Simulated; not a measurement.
# GeNO (quartet): B2PLYP, RPA-PBE over vertical spin and charge gaps, cc-pVTZ

Aim: run GeNO (quartet) with these functionals over vertical spin and charge gaps, and hold them against the top wave-function level at the same points.

Method: cc-pVTZ, all electrons in the functionals, frozen cores in the correlation of double hybrids and RPA; program: unnamed code, Gaussian basis.

Plan: B2PLYP, RPA-PBE, at charge 0, quartet; charge 0, doublet; charge 0, sextet; charge 1, triplet; charge 1, quintet.

4 further runs of the same task are left out: 1 for a known fault of the program, 3 set aside as unsound or not needed.

## Step 1: The system

The geometry is a PBE0/def2-TZVP stationary point (not a proven minimum). No spin-orbit coupling is included. The filled d shell of Ge may be among the frozen orbitals whatever the setting's name suggests; the logs give the count.

3 atoms, charge 0, spin multiplicity 4.

Atoms are counted from 1 here; the program's logs count them from 0.

Bond lengths: Ge1–N2 1.964 Å, N2–O3 1.186 Å. Angles: Ge1–N2–O3 125.5°.

No dispersion term is added.

The geometry shown and the zero of energy belong to the point charge 0, quartet. The yardstick, UCCSD(T), and other wave-function levels (R restricted, U unrestricted, valence and pair active spaces) come from earlier runs.

## Step 2: B2PLYP, charge 0, quartet

in.yaml reads:

```yaml
crystal:
  periodic: [false, false, false]
  atoms:
    - {symbol: Ge, position_ang: [0.000000, -0.030940, 0.697355]}
    - {symbol: N, position_ang: [0.000000, 0.477061, -1.200315]}
    - {symbol: O, position_ang: [0.000000, -0.277170, -2.115293]}
basis:
  gaussian: {orbitals: cc-pVTZ}
magnetization: {spin_polarized: true, initial_magnetization: 3}
hamiltonian: {xc: {name: B2PLYP}}
correlation: {electrons: outside_noble_gas}
```

On the command line:

```sh
$ dft run in.yaml --threads 2 --pin off --events-out ev --progress --plain --max-ram 24576MiB --backend cuda --devices 0, --max-vram 18GiB
```

What it wrote:

```text
Functional definition: B2PLYP
  name "B2PLYP"
  cite "Grimme, J. Chem. Phys. 124, 034108 (2006) doi:10.1063/1.2148954"
  cite "Becke, Phys. Rev. A 38, 3098 (1988) doi:10.1103/PhysRevA.38.3098"
  cite "Lee, Yang & Parr, Phys. Rev. B 37, 785 (1988) doi:10.1103/PhysRevB.37.785"
  parameter a = 0.53
  parameter c = 0.27
  exchange = (1 - a)*b88_x + a*exact_x
  correlation = (1 - c)*lyp_c + c*(mp2_os + mp2_ss)
656 factors; integrals over basis functions are off by at most 7.2e-4 eV
mean field evaluation 1: about -60034.3451 eV, gradient 1.9e1 eV
mean field evaluation 2: about -60034.4424 eV, gradient 1.9e1 eV
mean field evaluation 4: about -60036.0915 eV, gradient 2.4e0 eV
mean field evaluation 8: about -60036.1277 eV, gradient 1.6e-1 eV
mean field evaluation 16: about -60036.1281 eV, gradient 1.2e-3 eV
mean field evaluation 32: about -60036.0355 eV, gradient 1.3e0 eV
mean field -60036.12810152 eV, -2206.2870137816 hartree, gradient 7.9e-6 eV, S^2 3.766216; 2 other end points of the search recorded, 0 dependent functions left out
16 core orbitals not correlated: weight in the atoms' cores, before any rotation towards them, 0.990 or more for the frozen orbitals, at most 0.015 for the correlated occupied ones
reference -60036.12821203 eV, -2206.2870178427 hartree; 9, 6 occupied and 78, 81 virtual orbitals, 656 factors
second order -16.05360549 eV of doubles, -0.00000000 eV of singles
Total energy: -60040.46268551 eV, -2206.4463068052 hartree
```

Wall time 11 s (1 × H100 (card shared with other runs) with 2 threads of AMD EPYC 7R13, shared host); peak host memory 0.77 GiB.

From the report: ⟨S²⟩ of the determinant 3.766 (pure quartet: 3.75).

## Step 3: B2PLYP, charge 0, doublet

in.yaml: that of step 2 with these lines changed.

```diff
@@ -8,3 +8,3 @@
   gaussian: {orbitals: cc-pVTZ}
-magnetization: {spin_polarized: true, initial_magnetization: 3}
+magnetization: {spin_polarized: true, initial_magnetization: 1}
 hamiltonian: {xc: {name: B2PLYP}}
```

Launched as before.

What it wrote:

```text
Functional definition: B2PLYP
  name "B2PLYP"
  cite "Grimme, J. Chem. Phys. 124, 034108 (2006) doi:10.1063/1.2148954"
  cite "Becke, Phys. Rev. A 38, 3098 (1988) doi:10.1103/PhysRevA.38.3098"
  cite "Lee, Yang & Parr, Phys. Rev. B 37, 785 (1988) doi:10.1103/PhysRevB.37.785"
  parameter a = 0.53
  parameter c = 0.27
  exchange = (1 - a)*b88_x + a*exact_x
  correlation = (1 - c)*lyp_c + c*(mp2_os + mp2_ss)
656 factors; integrals over basis functions are off by at most 7.2e-4 eV
mean field evaluation 1: about -60028.0413 eV, gradient 3.5e1 eV
mean field evaluation 2: about -60028.1316 eV, gradient 3.5e1 eV
mean field evaluation 4: about -60034.7170 eV, gradient 1.1e1 eV
mean field evaluation 8: about -60035.4546 eV, gradient 8.1e-1 eV
mean field evaluation 16: about -60035.5517 eV, gradient 3.3e-1 eV
mean field evaluation 32: about -60036.1246 eV, gradient 5.1e-2 eV
mean field evaluation 64: about -60036.1262 eV, gradient 3.9e-10 eV
mean field evaluation 96: about -60035.8685 eV, gradient 3.9e-5 eV
mean field evaluation 128: about -60035.8747 eV, gradient 1.7e-2 eV
mean field evaluation 160: about -60035.8522 eV, gradient 4.1e-1 eV
mean field evaluation 192: about -60034.3481 eV, gradient 9.9e0 eV
mean field evaluation 224: about -60036.1261 eV, gradient 8.2e-3 eV
mean field evaluation 256: about -60003.2414 eV, gradient 4.1e1 eV
mean field evaluation 288: about -60035.8685 eV, gradient 1.3e-2 eV
mean field -60036.12616870 eV, -2206.2869427519 hartree, gradient 3.2e-10 eV, S^2 1.436471; 12 other end points of the search recorded, 0 dependent functions left out
16 core orbitals not correlated: weight in the atoms' cores, before any rotation towards them, 0.996 or more for the frozen orbitals, at most 0.007 for the correlated occupied ones
reference -60036.12628155 eV, -2206.2869468990 hartree; 8, 7 occupied and 79, 80 virtual orbitals, 656 factors
second order -16.03549585 eV of doubles, -0.00000000 eV of singles
Total energy: -60040.45586543 eV, -2206.4460561719 hartree
```

Wall time 16 s (1 × H100 (card shared with other runs) with 2 threads of AMD EPYC 7R13, shared host); peak host memory 0.77 GiB.

From the report: ⟨S²⟩ of the determinant 1.436 (pure doublet: 0.75). The determinant is far from a pure spin state, so its energy mixes those of several spin states (harmless only where they are near-degenerate, as at dissociation).

From charge 0, quartet: +0.007 eV.

## Step 4: B2PLYP, charge 0, sextet

in.yaml: that of step 3 with these lines changed.

```diff
@@ -8,3 +8,3 @@
   gaussian: {orbitals: cc-pVTZ}
-magnetization: {spin_polarized: true, initial_magnetization: 1}
+magnetization: {spin_polarized: true, initial_magnetization: 5}
 hamiltonian: {xc: {name: B2PLYP}}
```

Launched as before.

What it wrote:

```text
Functional definition: B2PLYP
  name "B2PLYP"
  cite "Grimme, J. Chem. Phys. 124, 034108 (2006) doi:10.1063/1.2148954"
  cite "Becke, Phys. Rev. A 38, 3098 (1988) doi:10.1103/PhysRevA.38.3098"
  cite "Lee, Yang & Parr, Phys. Rev. B 37, 785 (1988) doi:10.1103/PhysRevB.37.785"
  parameter a = 0.53
  parameter c = 0.27
  exchange = (1 - a)*b88_x + a*exact_x
  correlation = (1 - c)*lyp_c + c*(mp2_os + mp2_ss)
656 factors; integrals over basis functions are off by at most 7.2e-4 eV
mean field evaluation 1: about -60030.2752 eV, gradient 1.6e1 eV
mean field evaluation 2: about -60030.3817 eV, gradient 1.6e1 eV
mean field evaluation 4: about -60031.6657 eV, gradient 3.0e0 eV
mean field evaluation 8: about -60031.7528 eV, gradient 3.3e-1 eV
mean field evaluation 16: about -60031.7559 eV, gradient 1.5e-3 eV
mean field -60031.75587750 eV, -2206.1263375126 hartree, gradient 4.2e-6 eV, S^2 8.769000; 0 other end points of the search recorded, 0 dependent functions left out
16 core orbitals not correlated: weight in the atoms' cores, before any rotation towards them, 0.993 or more for the frozen orbitals, at most 0.005 for the correlated occupied ones
reference -60031.75598973 eV, -2206.1263416369 hartree; 10, 5 occupied and 77, 82 virtual orbitals, 656 factors
second order -14.49565454 eV of doubles, -0.00000000 eV of singles
Total energy: -60035.66981646 eV, -2206.2701721162 hartree
```

Wall time 6 s (1 × H100 (card shared with other runs) with 2 threads of AMD EPYC 7R13, shared host); peak host memory 0.76 GiB.

From the report: ⟨S²⟩ of the determinant 8.769 (pure sextet: 8.75).

From charge 0, quartet: +4.793 eV.

## Step 5: B2PLYP, charge 1, triplet

in.yaml: that of step 4 with these lines changed.

```diff
@@ -8,3 +8,4 @@
   gaussian: {orbitals: cc-pVTZ}
-magnetization: {spin_polarized: true, initial_magnetization: 5}
+total_charge: 1
+magnetization: {spin_polarized: true, initial_magnetization: 2}
 hamiltonian: {xc: {name: B2PLYP}}
```

Launched as before.

What it wrote:

```text
Functional definition: B2PLYP
  name "B2PLYP"
  cite "Grimme, J. Chem. Phys. 124, 034108 (2006) doi:10.1063/1.2148954"
  cite "Becke, Phys. Rev. A 38, 3098 (1988) doi:10.1103/PhysRevA.38.3098"
  cite "Lee, Yang & Parr, Phys. Rev. B 37, 785 (1988) doi:10.1103/PhysRevB.37.785"
  parameter a = 0.53
  parameter c = 0.27
  exchange = (1 - a)*b88_x + a*exact_x
  correlation = (1 - c)*lyp_c + c*(mp2_os + mp2_ss)
656 factors; integrals over basis functions are off by at most 7.2e-4 eV
mean field evaluation 1: about -60011.4626 eV, gradient 5.7e1 eV
mean field evaluation 2: about -60011.5802 eV, gradient 5.7e1 eV
mean field evaluation 4: about -60026.9883 eV, gradient 1.5e1 eV
mean field evaluation 8: about -60028.5388 eV, gradient 8.3e-1 eV
mean field evaluation 16: about -60028.5591 eV, gradient 2.7e-2 eV
mean field evaluation 32: about -60028.5592 eV, gradient 7.5e-6 eV
mean field evaluation 64: about -59994.8372 eV, gradient 2.1e1 eV
mean field -60028.55916418 eV, -2206.0088604648 hartree, gradient 7.6e-6 eV, S^2 2.023579; 5 other end points of the search recorded, 0 dependent functions left out
16 core orbitals not correlated: weight in the atoms' cores, before any rotation towards them, 0.996 or more for the frozen orbitals, at most 0.004 for the correlated occupied ones
reference -60028.55928115 eV, -2206.0088647633 hartree; 8, 6 occupied and 79, 81 virtual orbitals, 656 factors
second order -16.23680678 eV of doubles, -0.00000000 eV of singles
Total energy: -60032.94321898 eV, -2206.1699715070 hartree
```

Wall time 15 s (1 × H100 (card shared with other runs) with 2 threads of AMD EPYC 7R13, shared host); peak host memory 0.76 GiB.

From the report: ⟨S²⟩ of the determinant 2.024 (pure triplet: 2.00).

From charge 0, quartet: +7.519 eV.

## Step 6: B2PLYP, charge 1, quintet

in.yaml: that of step 5 with these lines changed.

```diff
@@ -9,3 +9,3 @@
 total_charge: 1
-magnetization: {spin_polarized: true, initial_magnetization: 2}
+magnetization: {spin_polarized: true, initial_magnetization: 4}
 hamiltonian: {xc: {name: B2PLYP}}
```

Launched as before.

What it wrote:

```text
Functional definition: B2PLYP
  name "B2PLYP"
  cite "Grimme, J. Chem. Phys. 124, 034108 (2006) doi:10.1063/1.2148954"
  cite "Becke, Phys. Rev. A 38, 3098 (1988) doi:10.1103/PhysRevA.38.3098"
  cite "Lee, Yang & Parr, Phys. Rev. B 37, 785 (1988) doi:10.1103/PhysRevB.37.785"
  parameter a = 0.53
  parameter c = 0.27
  exchange = (1 - a)*b88_x + a*exact_x
  correlation = (1 - c)*lyp_c + c*(mp2_os + mp2_ss)
656 factors; integrals over basis functions are off by at most 7.2e-4 eV
mean field evaluation 1: about -60011.8519 eV, gradient 4.9e1 eV
mean field evaluation 2: about -60011.9852 eV, gradient 4.9e1 eV
mean field evaluation 4: about -60022.5044 eV, gradient 1.4e1 eV
mean field evaluation 8: about -60023.9596 eV, gradient 7.9e-1 eV
mean field evaluation 16: about -60023.9976 eV, gradient 6.0e-2 eV
mean field evaluation 32: about -60023.9980 eV, gradient 3.0e-5 eV
mean field evaluation 64: about -59997.7512 eV, gradient 1.9e1 eV
mean field -60023.99801166 eV, -2205.8412412014 hartree, gradient 5.8e-6 eV, S^2 6.018526; 6 other end points of the search recorded, 0 dependent functions left out
16 core orbitals not correlated: weight in the atoms' cores, before any rotation towards them, 0.996 or more for the frozen orbitals, at most 0.004 for the correlated occupied ones
reference -60023.99812766 eV, -2205.8412454641 hartree; 9, 5 occupied and 78, 82 virtual orbitals, 656 factors
second order -15.57792391 eV of doubles, -0.00000000 eV of singles
Total energy: -60028.20416711 eV, -2205.9958145631 hartree
```

It took 16 s on 1 × H100 (card shared with other runs) with 2 threads of AMD EPYC 7R13, shared host; peak host memory 0.76 GiB.

From the report: ⟨S²⟩ of the determinant 6.019 (pure quintet: 6.00).

From charge 0, quartet: +12.259 eV.

(Part 1 of 2 ends here.)
